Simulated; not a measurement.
**Ga: response to strain**

Ga is deformed so: equal xx and yy strain of +1 %. What stress and forces result, by LAPW, PAW and all-electron datasets made for the crystal?

Computed with an electronic-structure code (DFT PBEsol, scalar-relativistic, unless a step's input says otherwise).

### 1 Starting point

The structure is orthorhombic, space group Cmce (No. 64). The conventional cell has a = 4.511 Å, b = 7.645 Å, c = 4.517 Å, α = 90.00°, β = 90.00°, γ = 90.00°. Ga (site symmetry m) is surrounded by 7 Ga at 2.44 to 2.79 Å.

Structure file:

```cif
data_structure
_symmetry_space_group_name_H-M 'P 1'
_symmetry_Int_Tables_number 1
_cell_length_a 4.4382
_cell_length_b 4.4382
_cell_length_c 4.5167
_cell_angle_alpha 90.000
_cell_angle_beta 90.000
_cell_angle_gamma 118.916
_cell_volume 77.88
loop_
_atom_site_label
_atom_site_type_symbol
_atom_site_fract_x
_atom_site_fract_y
_atom_site_fract_z
_atom_site_occupancy
Ga1 Ga 0.15250 0.84750 0.07850 1
Ga2 Ga 0.65250 0.34750 0.42150 1
Ga3 Ga 0.84750 0.15250 0.92150 1
Ga4 Ga 0.34750 0.65250 0.57850 1
```

Atoms are numbered in the order of the input: Ga1, Ga2, Ga3, Ga4.

### 2 The deformed structure

Space group Cmce before, Cmce after.

### 3 LAPW, all electrons

Input file input.yaml:

```yaml
crystal:
  lattice:
    - [2.2779035, -3.860624, 0.0]
    - [2.2779035, 3.860624, 0.0]
    - [0.0, 0.0, 4.5167]
  atoms:
    - { symbol: Ga, position: [0.1525, 0.8475, 0.0785] }
    - { symbol: Ga, position: [0.6525, 0.3475, 0.4215] }
    - { symbol: Ga, position: [0.8475, 0.1525, 0.9215] }
    - { symbol: Ga, position: [0.3475, 0.6525, 0.5785] }
kpoints:
  mp_grid: { grid: [9, 9, 8] }
  band_path:
    path:
      - [0.0, 0.0, 0.0]
      - [-0.5, 0.5, 0.0]
      - [-0.337035342, 0.662964658, 0.0]
      - [0.337035342, 0.337035342, 0.0]
      - [0.0, 0.0, 0.0]
      - [0.0, 0.0, 0.5]
      - [0.337035342, 0.337035342, 0.5]
      - [-0.337035342, 0.662964658, 0.5]
      - [-0.5, 0.5, 0.5]
    npoints: 5
scf:
  occupations: { method: fermi_dirac, width: 0.05 }
hamiltonian:
  xc: pbesol
  pseudopotentials: { kind: all_electron, lapw: { basis_error: 0.001 } }
output:
  forces: true
  stress: true
  eigenvalues: true
```

Run with:

```
$ dft run input.yaml --threads 1 --pin off --max-ram 6144MiB --backend cpu --events-out ev --progress --plain --runs-dir out
```

What it wrote, cut to the lines that bear on the results:

```text
LAPW: plane waves up to 9.146 Å⁻¹, error target 1.0e-3 eV per atom; small_component_spin mean_spin; Ga in spheres of 1.230 Å, 21 of its electrons in bands, Dirac shells []
[...]
Pseudopotentials: kind: all_electron
Pseudopotential: Ga, LAPW, valence charge 21, Koelling and Harmon's equation, gaussian nucleus
Functional definition: PBEsol
[...]
Crystal: 4 atoms, lattice volume = 79.441 Å³
Basis set: ecut = 318.6816848241737 eV, 1049 PW (Γ), exchange–correlation at level 2
Bands: 51, of which v1, the nominal top of the filled ones, is band 42 counted from 1 (41 counted from 0)
Symmetry: 8 space group operations
Space group: Cmce (ITA 64), of the structure as read, at distance tolerance 4.3e-5 Å
k-points: 125 of 648
[...]
SCF iter   1: F=—  HF=-211440.308202 eV  |F-HF|=—  |Δ(HF+E_count)|=         —  Δρ=1.93e-2  dr2=2.16e-1  ethr=2.56e-4  ⟨swp⟩=2.9  Hψ=39769  notcnv=0
[...]
the basis was enlarged: its passes take 117.4 KiB over the memory plan, 1 of 1 planned eigensolver slots
[...]
SCF iter   7: F=-211440.133209 eV  HF=-211440.133209 eV  |F-HF|=1.95e-9  |Δ(HF+E_count)|=   2.65e-7  Δρ=4.56e-6  dr2=9.24e-9  ethr=5.18e-10  ⟨swp⟩=3.0  Hψ=18554  notcnv=0
[...]
NSCF: frozen V_eff on 41 k-points
SCF converged after 7 iterations
Free energy (F): -211440.133209 eV
[...]
E sigma→0 (E₀):  -211440.128986 eV
Entropy (-TS):   -0.008445 eV (-2.111 meV/atom)
Fermi energy:    10.657320 eV
[...]
--- Forces (eV/Å), atoms counted from 1 ---
  atom   1  Ga     0.00000000    -0.38731968     0.10145051
  atom   2  Ga     0.00000000    -0.38731968    -0.10145051
  atom   3  Ga     0.00000000     0.38731968    -0.10145051
  atom   4  Ga     0.00000000     0.38731968     0.10145051
[...]
--- Stress (GPa, compression-positive) ---
       -2.568370       0.000000       0.000000
        0.000000      -1.390369       0.000000
        0.000000       0.000000      -2.661782
  P = ⅓ Tr σ = -2.2068 GPa (-22.068 kbar)
--- Band table (eV; the first three rows and the last of 125) ---
[...]
```

Wall time 2.3 min (1 thread of Arm Neoverse V2, shared host); peak memory 0.96 GiB.

Read from it: pressure -2.21 GPa; no gap; largest force 0.400 eV/Å.

### 4 PAW with frozen cores

Input file input.yaml:

```yaml
crystal:
  lattice:
    - [2.2779035, -3.860624, 0.0]
    - [2.2779035, 3.860624, 0.0]
    - [0.0, 0.0, 4.5167]
  atoms:
    - { symbol: Ga, position: [0.1525, 0.8475, 0.0785] }
    - { symbol: Ga, position: [0.6525, 0.3475, 0.4215] }
    - { symbol: Ga, position: [0.8475, 0.1525, 0.9215] }
    - { symbol: Ga, position: [0.3475, 0.6525, 0.5785] }
kpoints:
  mp_grid: { grid: [9, 9, 8] }
scf:
  occupations: { method: fermi_dirac, width: 0.05 }
hamiltonian:
  xc: pbesol
  pseudopotentials: { kind: paw }
output:
  forces: true
  stress: true
  eigenvalues: true
  efg: { contact_densities: true }
```

Run with:

```
$ dft run input.yaml --threads 1 --pin off --max-ram 6144MiB --backend cpu --events-out ev --progress --plain --runs-dir out
```

What it wrote, cut to the lines that bear on the results:

```text
[...]
Pseudopotentials: kind: paw
Pseudopotential: Ga, paw, valence charge 13, recommended cutoff 420 eV (normal)
Functional definition: PBEsol
[...]
Crystal: 4 atoms, lattice volume = 79.441 Å³
Basis set: ecut = 420 eV, 1545 PW (Γ), exchange–correlation on 60×60×64 points (8 copies of the dense FFT grid, shifted against one another)
Bands: 32, of which v1, the nominal top of the filled ones, is band 26 counted from 1 (25 counted from 0)
Symmetry: 8 space group operations
Space group: Cmce (ITA 64), of the structure as read, at distance tolerance 4.3e-5 Å
k-points: 125 of 648
[...]
SCF iter   1: F=—  HF=-14972.760657 eV  |F-HF|=—  |Δ(HF+E_count)|=         —  Δρ=1.89e-3  dr2=2.97e-3  ethr=1.77e-3  ⟨swp⟩=6.0  Hψ=15561  notcnv=0  defer=4
[...]
--- Stress (GPa, compression-positive) ---
       -2.600408       0.000000       0.000000
        0.000000      -1.401255       0.000000
        0.000000       0.000000      -2.693673
  P = ⅓ Tr σ = -2.2318 GPa (-22.318 kbar)
--- PAW observables at the nuclei: V_zz in 10²¹ V/m², potentials from the cell's mean, atoms counted from 1 ---
  atom   1  Ga V_zz =    -5.237367   η = 0.1704   by run symmetry: allowed
            electrostatic potential = -4131.937257 V   contact ρ = 187063.025328 e/Å³
  atom   2  Ga V_zz =    -5.237367   η = 0.1704   by run symmetry: allowed
            electrostatic potential = -4131.937257 V   contact ρ = 187063.025328 e/Å³
  atom   3  Ga V_zz =    -5.237367   η = 0.1704   by run symmetry: allowed
            electrostatic potential = -4131.937257 V   contact ρ = 187063.025328 e/Å³
  atom   4  Ga V_zz =    -5.237367   η = 0.1704   by run symmetry: allowed
            electrostatic potential = -4131.937257 V   contact ρ = 187063.025328 e/Å³
--- Band table (eV; the first three rows and the last of 125) ---
[...]
```

Run time: 18 s. Hardware: 1 thread of Arm Neoverse V2, shared host; peak memory 0.5 GiB.

Result: pressure -2.23 GPa; no gap; largest force 0.402 eV/Å; Vzz Ga1 -5.24 (η = 0.17) (10²¹ V/m²).

### 5 All-electron PAW on datasets made for the crystal

Edit input.yaml of step 4 so:

```diff
@@ -16,3 +16,3 @@
   xc: pbesol
-  pseudopotentials: { kind: paw }
+  pseudopotentials: { kind: all_electron, datasets: crystal }
 output:
```

Run with:

```
$ dft run input.yaml --threads 1 --pin off --max-ram 6144MiB --backend cpu --events-out ev --progress --plain --runs-dir out
```

What it wrote, cut to the lines that bear on the results:

```text
[...]
Pseudopotentials: kind: all_electron
Pseudopotential: Ga, paw, valence charge 13, recommended cutoff 300 eV (normal), Koelling and Harmon's equation, gaussian nucleus
Functional definition: PBEsol
[...]
Crystal: 4 atoms, lattice volume = 79.441 Å³
Basis set: ecut = 300 eV, 913 PW (Γ), exchange–correlation on 54×54×54 points (8 copies of the dense FFT grid, shifted against one another)
Bands: 32, of which v1, the nominal top of the filled ones, is band 26 counted from 1 (25 counted from 0)
Symmetry: 8 space group operations
Space group: Cmce (ITA 64), of the structure as read, at distance tolerance 4.3e-5 Å
k-points: 125 of 648
[...]
SCF iter   1: F=—  HF=-211440.214677 eV  |F-HF|=—  |Δ(HF+E_count)|=         —  Δρ=2.64e-2  dr2=4.89e-1  ethr=1.01e-3  ⟨swp⟩=3.6  Hψ=20197  notcnv=0
[...]
--- Stress (GPa, compression-positive) ---
       -2.571591       0.000000       0.000000
        0.000000      -1.390722       0.000000
        0.000000       0.000000      -2.664303
  P = ⅓ Tr σ = -2.2089 GPa (-22.089 kbar)
--- PAW observables at the nuclei: V_zz in 10²¹ V/m², potentials from the cell's mean, atoms counted from 1 ---
  atom   1  Ga V_zz =    -5.256087   η = 0.1665   by run symmetry: allowed
            electrostatic potential = -4130.316488 V   contact ρ = 187131.027604 e/Å³
  atom   2  Ga V_zz =    -5.256087   η = 0.1665   by run symmetry: allowed
            electrostatic potential = -4130.316488 V   contact ρ = 187131.027604 e/Å³
  atom   3  Ga V_zz =    -5.256087   η = 0.1665   by run symmetry: allowed
            electrostatic potential = -4130.316488 V   contact ρ = 187131.027604 e/Å³
  atom   4  Ga V_zz =    -5.256087   η = 0.1665   by run symmetry: allowed
            electrostatic potential = -4130.316488 V   contact ρ = 187131.027604 e/Å³
--- Band table (eV; the first three rows and the last of 125) ---
[...]
```

It took 53 s on 1 thread of Arm Neoverse V2, shared host; peak memory 1 GiB.

Result: pressure -2.21 GPa; no gap; largest force 0.401 eV/Å; Vzz Ga1 -5.26 (η = 0.17) (10²¹ V/m²).

### 6 Side by side

Stress (GPa, compression positive):

```
          method     xx     yy     zz    yz    xz    xy
            LAPW  -2.57  -1.39  -2.66  0.00  0.00  0.00
             PAW  -2.60  -1.40  -2.69  0.00  0.00  0.00
crystal datasets  -2.57  -1.39  -2.66  0.00  0.00  0.00
```

Forces (eV/Å):

```csv
atom,LAPW x,LAPW y,LAPW z,PAW x,PAW y,PAW z,crystal datasets x,crystal datasets y,crystal datasets z
Ga1,0.000,-0.387,0.101,0.000,-0.389,0.102,0.000,-0.388,0.102
Ga2,0.000,-0.387,-0.101,0.000,-0.389,-0.102,0.000,-0.388,-0.102
Ga3,0.000,0.387,-0.101,0.000,0.389,-0.102,0.000,0.388,-0.102
Ga4,0.000,0.387,0.101,0.000,0.389,0.102,0.000,0.388,0.102
```

| method | pressure (GPa) | largest force (eV/Å) | Vzz Ga1 (10²¹ V/m²) | SCF cycles, all passes |
| --- | --- | --- | --- | --- |
| LAPW | -2.21 | 0.400 | – | 7 |
| PAW | -2.23 | 0.402 | -5.24 | 8 |
| crystal datasets | -2.21 | 0.401 | -5.26 | 9 |

### 7 Outcome

| quantity | value |
| --- | --- |
| pressure | LAPW -2.21, PAW -2.23, crystal datasets -2.21 GPa |
| largest shear or deviatoric stress (LAPW) | 0.82 GPa |

What this shows: The largest part of the stress beyond the pressure is 0.82 GPa in size, in the yy component; the atoms are carried along and not relaxed. No run of the undeformed cell stands beside it, so the pressure holds what the given cell had before the change. PAW: stress within 0.03 GPa of LAPW, forces within 2 meV/Å. Crystal datasets: stress within 0.01 GPa of LAPW, forces within 1 meV/Å.
